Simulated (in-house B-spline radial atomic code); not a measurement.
# Th⁶⁶⁺: excited configurations

How much energy does it take to promote electrons of Th⁶⁶⁺ to other shells? Each configuration is solved by itself and compared with the reference.

The numbers are computed with in-house B-spline radial atomic code version 1 (Dirac-Hartree-Fock, average of configuration, Fermi nucleus, basis-set limit), except any that are marked as measured or tabulated.

**1. What is computed**

| Item | Value |
| --- | --- |
| element | thorium (Z = 90) |
| charge | +66 |
| electrons | 24 |
| configuration | [Ar] 3d6 |
| Hamiltonian | Dirac-Coulomb |
| nucleus | Fermi, rms radius 5.785 fm |

Outer shells as boxes (Hund's rule):

[Ar] 3d6
```
[Ar] core
3d [↑↓][↑ ][↑ ][↑ ][↑ ]
```

The boxes draw the filling by Hund's rule, which heavy ions in jj coupling don't follow; these runs average over all states of the configuration.

The run's settings:

```ini
Z = 90
electrons = 24.0
configuration = [Ar] 3d6
hamiltonian = dirac
method = hf
spin_polarised = False
nucleus = fermi
rms_radius = 5.7848
mass_number = 232
atomic_mass = 232.038053606
speed_of_light = 137.035999084
```

This reference run was done before. Its total energy is -22093.797365 hartree, and its levels are (the highest eight at most):

| orbital | occupation | energy (eV) | <r> (bohr) |
| --- | --- | --- | --- |
| 2s1/2 | 2 | -25282.9 | 0.05816 |
| 2p1/2 | 2 | -24536.8 | 0.04727 |
| 2p3/2 | 4 | -21065.2 | 0.05702 |
| 3s1/2 | 2 | -9465.47 | 0.1467 |
| 3p1/2 | 2 | -9146.57 | 0.1375 |
| 3p3/2 | 4 | -8273.97 | 0.1531 |
| 3d3/2 | 2.4 | -7841.07 | 0.1312 |
| 3d5/2 | 3.6 | -7657.61 | 0.1359 |

**2. [Ne] 3s2 3p5 3d6 5g1**

Changes to the settings of step 1:

```diff
@@ -2,3 +2,3 @@
 electrons = 24.0
-configuration = [Ar] 3d6
+configuration = [Ne] 3s2 3p5 3d6 5g1
 hamiltonian = dirac
```

From the run's result record (rounded, not every field):

```text
status: converged
iterations: 7
energy [hartree]: {"total": -21869.4740223, "kinetic": 27164.550268, "nuclear": -51523.1034745, "coulomb": 2741.27219473, "exact_exchange": -252.193010554}
breit [hartree]: {"gaunt": 33.76804, "retardation": -3.322857, "frequency_dependence": -0.8430423}
qed [hartree]: {"self_energy": 30.439, "uehling": -7.372848, "wichmann_kroll": 0.3826111}
recoil [hartree]: 0.03343001
total_with_corrections [hartree]: -21816.3896916
orbitals [hartree, bohr; first row names the columns]:
  - ["name", "occ", "eps", "<r>"]
  - ["1s1/2", 2.0, -4240.1364, 0.0141]
  - ["2s1/2", 2.0, -933.89052, 0.058116]
  - ["2p1/2", 2.0, -906.67003, 0.047264]
  - ["2p3/2", 4.0, -778.85798, 0.057019]
  - ["3s1/2", 2.0, -350.45381, 0.14626]
  - ["3p1/2", 1.6667, -339.2845, 0.137]
  - ["3p3/2", 3.3333, -306.99366, 0.15239]
  - ["3d3/2", 2.4, -291.33703, 0.13056]
  - ["3d5/2", 3.6, -284.53448, 0.13517]
  - ["5g7/2", 0.44444, -90.464167, 0.40433]
  - ["5g9/2", 0.55556, -90.244146, 0.40603]
sum_r [bohr^k]: {"-1": 572.6018, "1": 2.701089, "2": 0.5085905}
energy_minus_base [hartree]: 224.323343
energy_minus_base_with_corrections [hartree]: 223.742194
```

It took 0.85 s on 1 thread, shared host.

energy_minus_base is the energy less that of the reference run.

**3. [Ne] 3s2 3p5 3d6 4d1**

Changes to the settings of step 2:

```diff
@@ -2,3 +2,3 @@
 electrons = 24.0
-configuration = [Ne] 3s2 3p5 3d6 5g1
+configuration = [Ne] 3s2 3p5 3d6 4d1
 hamiltonian = dirac
```

Result record:

```text
status: converged
iterations: 7
energy [hartree]: {"total": -21931.9142242, "kinetic": 27230.1250946, "nuclear": -51682.7463029, "coulomb": 2773.84524388, "exact_exchange": -253.13825978}
breit [hartree]: {"gaunt": 33.88451, "retardation": -3.346667, "frequency_dependence": -0.843136}
qed [hartree]: {"self_energy": 30.43743, "uehling": -7.371818, "wichmann_kroll": 0.3825583}
recoil [hartree]: 0.03332973
total_with_corrections [hartree]: -21878.738023
orbitals [hartree, bohr; first row names the columns]:
  - ["name", "occ", "eps", "<r>"]
  - ["1s1/2", 2.0, -4238.3412, 0.0141]
  - ["2s1/2", 2.0, -932.24863, 0.058127]
  - ["2p1/2", 2.0, -904.98087, 0.047274]
  - ["2p3/2", 4.0, -777.21855, 0.057035]
  - ["3s1/2", 2.0, -349.33756, 0.1464]
  - ["3p1/2", 1.6667, -338.11972, 0.13715]
  - ["3p3/2", 3.3333, -305.91065, 0.15259]
  - ["3d3/2", 2.4, -290.14828, 0.1307]
  - ["3d5/2", 3.6, -283.3711, 0.13532]
  - ["4d3/2", 0.4, -154.29491, 0.28114]
  - ["4d5/2", 0.6, -151.78618, 0.28682]
sum_r [bohr^k]: {"-1": 574.3755, "1": 2.582555, "2": 0.4225538}
energy_minus_base [hartree]: 161.883141
energy_minus_base_with_corrections [hartree]: 161.393862
```

It took 0.69 s on 1 thread, shared host.

**4. Configuration [Ne] 3s2 3p5 3d6 5p1**

Changes to the settings of step 3:

```diff
@@ -2,3 +2,3 @@
 electrons = 24.0
-configuration = [Ne] 3s2 3p5 3d6 4d1
+configuration = [Ne] 3s2 3p5 3d6 5p1
 hamiltonian = dirac
```

Result record:

```text
status: converged
iterations: 7
energy [hartree]: {"total": -21881.0801833, "kinetic": 27185.0658893, "nuclear": -51553.4957721, "coulomb": 2739.9409097, "exact_exchange": -252.591210239}
breit [hartree]: {"gaunt": 33.87852, "retardation": -3.341654, "frequency_dependence": -0.8474755}
qed [hartree]: {"self_energy": 30.45036, "uehling": -7.373599, "wichmann_kroll": 0.3826683}
recoil [hartree]: 0.03334447
total_with_corrections [hartree]: -21827.898023
orbitals [hartree, bohr; first row names the columns]:
  - ["name", "occ", "eps", "<r>"]
  - ["1s1/2", 2.0, -4239.8669, 0.0141]
  - ["2s1/2", 2.0, -933.85687, 0.058123]
  - ["2p1/2", 2.0, -906.59727, 0.04727]
  - ["2p3/2", 4.0, -778.82754, 0.057027]
  - ["3s1/2", 2.0, -350.66626, 0.1463]
  - ["3p1/2", 1.6667, -339.48481, 0.13704]
  - ["3p3/2", 3.3333, -307.22099, 0.15243]
  - ["3d3/2", 2.4, -291.51202, 0.13062]
  - ["3d5/2", 3.6, -284.71934, 0.13523]
  - ["5p1/2", 0.33333, -105.72569, 0.4608]
  - ["5p3/2", 0.66667, -100.06102, 0.48783]
sum_r [bohr^k]: {"-1": 572.9394, "1": 2.775354, "2": 0.587841}
energy_minus_base [hartree]: 212.717182
energy_minus_base_with_corrections [hartree]: 212.233862
```

Wall time 0.69 s (1 thread, shared host).

**5. Run with [Ar] 3d5 7f1**

Changes to the settings of step 4:

```diff
@@ -2,3 +2,3 @@
 electrons = 24.0
-configuration = [Ne] 3s2 3p5 3d6 5p1
+configuration = [Ar] 3d5 7f1
 hamiltonian = dirac
```

Result record:

```text
status: converged
iterations: 7
energy [hartree]: {"total": -21856.631622, "kinetic": 27192.0433921, "nuclear": -51500.8634398, "coulomb": 2707.96503539, "exact_exchange": -255.776609731}
breit [hartree]: {"gaunt": 34.08843, "retardation": -3.362851, "frequency_dependence": -0.8671483}
qed [hartree]: {"self_energy": 30.50737, "uehling": -7.379381, "wichmann_kroll": 0.3830479}
recoil [hartree]: 0.0334028
total_with_corrections [hartree]: -21803.2287553
orbitals [hartree, bohr; first row names the columns]:
  - ["name", "occ", "eps", "<r>"]
  - ["1s1/2", 2.0, -4240.8155, 0.014101]
  - ["2s1/2", 2.0, -935.58993, 0.058125]
  - ["2p1/2", 2.0, -908.2799, 0.047237]
  - ["2p3/2", 4.0, -780.57244, 0.056972]
  - ["3s1/2", 2.0, -352.41653, 0.14617]
  - ["3p1/2", 2.0, -340.81916, 0.13698]
  - ["3p3/2", 4.0, -308.45969, 0.15238]
  - ["3d3/2", 2.0, -293.22523, 0.13045]
  - ["3d5/2", 3.0, -286.3961, 0.13506]
  - ["7f5/2", 0.42857, -46.933436, 0.97939]
  - ["7f7/2", 0.57143, -46.759269, 0.98358]
sum_r [bohr^k]: {"-1": 572.3547, "1": 3.290505, "2": 1.423729}
energy_minus_base [hartree]: 237.165743
energy_minus_base_with_corrections [hartree]: 236.90313
```

Wall time 0.86 s (1 thread, shared host).

**6. Configuration [Ar] 3d5 4p1**

Changes to the settings of step 5:

```diff
@@ -2,3 +2,3 @@
 electrons = 24.0
-configuration = [Ar] 3d5 7f1
+configuration = [Ar] 3d5 4p1
 hamiltonian = dirac
```

Result record:

```text
status: converged
iterations: 7
energy [hartree]: {"total": -21974.7810189, "kinetic": 27328.1837984, "nuclear": -51815.8820904, "coulomb": 2769.83869577, "exact_exchange": -256.921422745}
breit [hartree]: {"gaunt": 34.31987, "retardation": -3.401273, "frequency_dependence": -0.8761945}
qed [hartree]: {"self_energy": 30.53029, "uehling": -7.380856, "wichmann_kroll": 0.3831616}
recoil [hartree]: 0.03344725
total_with_corrections [hartree]: -21921.1725738
orbitals [hartree, bohr; first row names the columns]:
  - ["name", "occ", "eps", "<r>"]
  - ["1s1/2", 2.0, -4237.4534, 0.014102]
  - ["2s1/2", 2.0, -932.71396, 0.05814]
  - ["2p1/2", 2.0, -905.32655, 0.047249]
  - ["2p3/2", 4.0, -777.70422, 0.056989]
  - ["3s1/2", 2.0, -350.05766, 0.14629]
  - ["3p1/2", 2.0, -338.4408, 0.13709]
  - ["3p3/2", 4.0, -306.14649, 0.15254]
  - ["3d3/2", 2.0, -290.78177, 0.13061]
  - ["3d5/2", 3.0, -283.97414, 0.13523]
  - ["4p1/2", 0.33333, -172.81021, 0.27676]
  - ["4p3/2", 0.66667, -161.08029, 0.29823]
sum_r [bohr^k]: {"-1": 575.8549, "1": 2.601865, "2": 0.4304423}
energy_minus_base [hartree]: 119.016346
energy_minus_base_with_corrections [hartree]: 118.959311
```

It took 0.63 s on 1 thread, shared host.

**7. The excitation energies**

| net move | configuration | energy above the reference (eV) | with Breit, QED, recoil (eV) | largest <r> (bohr) |
| --- | --- | --- | --- | --- |
| 3d → 4p | [Ar] 3d5 4p1 | 3238.60 | 3237.05 | 0.298 |
| 3p → 4d | [Ne] 3s2 3p5 3d6 4d1 | 4405.06 | 4391.75 | 0.287 |
| 3p → 5p | [Ne] 3s2 3p5 3d6 5p1 | 5788.33 | 5775.18 | 0.488 |
| 3p → 5g | [Ne] 3s2 3p5 3d6 5g1 | 6104.15 | 6088.34 | 0.406 |
| 3d → 7f | [Ar] 3d5 7f1 | 6453.61 | 6446.46 | 0.984 |

Quantum defects of the promoted electron, δ = n − ζ/√(−2ε) with ζ = 67 and ε its orbital energy in hartree:

| promotion | δ |
| --- | --- |
| 3d → 4p | 0.312 |
| 3p → 4d | 0.167 |
| 3p → 5p | 0.308 |
| 3p → 5g | 0.016 |
| 3d → 7f | 0.077 |

**Reading.** The lowest of them is 3d → 4p at 3238.60 eV and the highest 3d → 7f at 6453.61 eV. Of those tabulated, the defect is largest for 4p (0.31) and least for 5g (0.02); at this charge much of the defect is relativistic. Two partly filled shells share a symmetry and can mix in the average, which may lower the energy, for: 3p → 4d; 3p → 5p. These are averages over configurations, without correlation, not spectroscopic levels.
